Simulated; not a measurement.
# CHGaGe (singlet): relaxing a cheap start

Aim: relax a generated start of CHGaGe (singlet) and see which bonds hold.

Computed with an electronic-structure code, Gaussian basis. Level: RKS PBE0/def2-TZVP.

### Step 1. The starting structure

4 atoms, charge 0, spin multiplicity 1.

Atoms are counted from 1 here; the program's logs count them from 0.

Bond lengths: Ga1–C2 1.893 Å, Ga1–H4 1.661 Å, C2–Ge3 1.756 Å. Angles: C2–Ga1–H4 172.0°, Ga1–C2–Ge3 173.9°.

The start was built by rule and, where that kept it together, relaxed with GFN2-xTB. Sticks and bond lists go by distance. No spin-orbit coupling is included. 

### Step 2. The run

Input file in.yaml:

```yaml
crystal:
  periodic: [false, false, false]
  atoms:
    - {symbol: Ga, position_ang: [-0.973271, 0.088665, 0.000913]}
    - {symbol: C, position_ang: [0.882391, -0.283810, -0.000297]}
    - {symbol: Ge, position_ang: [2.630765, -0.445155, -0.002989]}
    - {symbol: H, position_ang: [-2.539885, 0.640299, 0.002373]}
basis:
  gaussian: {orbitals: def2-TZVP}
hamiltonian: {xc: pbe0}
relax: {f_tol: 0.004, max_steps: 80}
```

Run with:

```bash
$ dft run in.yaml --threads 1 --pin off --events-out ev --progress --plain --max-ram 2176MiB
```

The program printed, cut to the lines that bear on the results:

```text
Functional definition: PBE0
  name "PBE0"
  cite "Adamo & Barone, J. Chem. Phys. 110, 6158 (1999) doi:10.1063/1.478522"
  cite "Perdew, Burke & Ernzerhof, Phys. Rev. Lett. 77, 3865 (1996) doi:10.1103/PhysRevLett.77.3865"
  parent pbe
[...]
1038 factors; their error is unknown
[...]
mean field -109931.32548132 eV, -4039.9016973097 hartree, gradient 1.2e-5 eV, S^2 0.000000; 0 other end points of the search recorded, 0 dependent functions left out
[...]
reference -109931.32550500 eV, -4039.9016981801 hartree; 35, 35 occupied and 98, 98 virtual orbitals, 1038 factors
relax step   1: F+E_penalty+E_count = -109931.32548132 eV  Δ(F+E_penalty+E_count) = +0.000e0 eV  max|allowed force component| = 2.392e0 eV/Å  Δτ_max = 0.0000 Å  (30 SCF iters, accepted)
[...]
relax step   6: F+E_penalty+E_count = -109931.64250989 eV  Δ(F+E_penalty+E_count) = +1.171e-2 eV  max|allowed force component| = 9.262e-1 eV/Å  Δτ_max = 0.1971 Å  (37 SCF iters, rejected (line search))
[...]
relax step  11: F+E_penalty+E_count = -109931.65674872 eV  Δ(F+E_penalty+E_count) = -6.793e-4 eV  max|allowed force component| = 1.402e-1 eV/Å  Δτ_max = 0.0308 Å  (33 SCF iters, accepted)
[...]
relax step  16: F+E_penalty+E_count = -109931.67540588 eV  Δ(F+E_penalty+E_count) = -1.019e-2 eV  max|allowed force component| = 1.903e-1 eV/Å  Δτ_max = 0.0717 Å  (37 SCF iters, accepted)
[...]
relax step  20: F+E_penalty+E_count = -109931.69917752 eV  Δ(F+E_penalty+E_count) = -2.615e-4 eV  max|allowed force component| = 2.676e-2 eV/Å  Δτ_max = 0.0066 Å  (33 SCF iters, accepted)
[...]
relax step  21: F+E_penalty+E_count = -109931.69920521 eV  Δ(F+E_penalty+E_count) = -2.769e-5 eV  max|allowed force component| = 7.477e-4 eV/Å  Δτ_max = 0.0022 Å  (33 SCF iters, accepted)
1038 factors; their error is unknown
mean field -109931.69920521 eV, -4039.9154314095 hartree, gradient 7.6e-6 eV, S^2 0.000000; 1 other end points of the search recorded, 0 dependent functions left out
[...]
reference -109931.69922910 eV, -4039.9154322875 hartree; 35, 35 occupied and 98, 98 virtual orbitals, 1038 factors
Total energy: -109931.69922910 eV, -4039.9154322875 hartree
Atom 0 at    -0.792241     0.051748     0.001260 Å, force     0.000748    -0.000419     0.000131 eV/Å
Atom 1 at     0.712212    -0.888392     0.002658 Å, force     0.000411    -0.000151    -0.000056 eV/Å
Atom 2 at     2.217465     0.043681    -0.004473 Å, force    -0.000507     0.000030    -0.000003 eV/Å
Atom 3 at    -2.137436     0.792962     0.000554 Å, force    -0.000651     0.000540    -0.000072 eV/Å
Dipole moment:    -0.408189     0.373801    -0.000930 e Å
```

Wall time 2.2 min (1 thread of Intel Xeon Platinum 8259CL at 2.50GHz, shared host); peak memory 0.31 GiB.

Energy and force along the way: (the energy doesn't fall at every step)

| step | energy from step 1 (eV) | largest force component (eV/Å) |
| --- | --- | --- |
| 1 | 0.0000 | 2.3916 |
| 2 | -0.3017 | 1.1348 |
| 3 | -0.3269 | 0.3222 |
| 4 | -0.3286 | 0.0210 |
| 5 | -0.3287 | 0.0112 |
| 6 | -0.3170 | 0.9262 |
| 7 | -0.3290 | 0.0568 |
| 8 | -0.3293 | 0.0165 |
| 9 | -0.3228 | 0.7686 |
| 10 | -0.3306 | 0.0792 |
| 11 | -0.3313 | 0.1402 |
| 12 | -0.3306 | 0.5935 |
| 13 | -0.3334 | 0.1381 |
| 14 | -0.3362 | 0.1762 |
| 15 | -0.3397 | 0.4507 |
| 16 | -0.3499 | 0.1903 |
| 17 | -0.3579 | 0.1085 |
| 18 | -0.3630 | 0.6787 |
| 19 | -0.3734 | 0.0677 |
| 20 | -0.3737 | 0.0268 |
| 21 | -0.3737 | 0.0007 |

Bonds that changed most:

| bond | before (Å) | after (Å) | change (Å) |
| --- | --- | --- | --- |
| Ga1–H4 | 1.661 | 1.536 | -0.125 |
| Ga1–C2 | 1.893 | 1.774 | -0.119 |
| C2–Ge3 | 1.756 | 1.770 | +0.015 |

Mulliken charges at the end point, from the report:

| atom | value (e) |
| --- | --- |
| Ga1 | 0.17 |
| C2 | -0.22 |
| Ge3 | 0.02 |
| H4 | 0.02 |

At the end: Bond lengths: Ga1–C2 1.774 Å, Ga1–H4 1.536 Å, C2–Ge3 1.770 Å. Angles: C2–Ga1–H4 176.9°, Ga1–C2–Ge3 116.2°.

### Step 3. What came out

| quantity | value |
| --- | --- |
| steps | 21 |
| energy gained | 0.374 eV |
| shift from the start (rms) | 0.506 Å |
| total energy | -109931.6992 eV |
| dipole moment | 2.66 D |

**Reading.** The bonds of the start are those of the end. Ga1–H4 went from 1.661 to 1.536 Å. No vibrations were run, so this is a stationary point, not a proven minimum, and this spin need not be the ground state's.
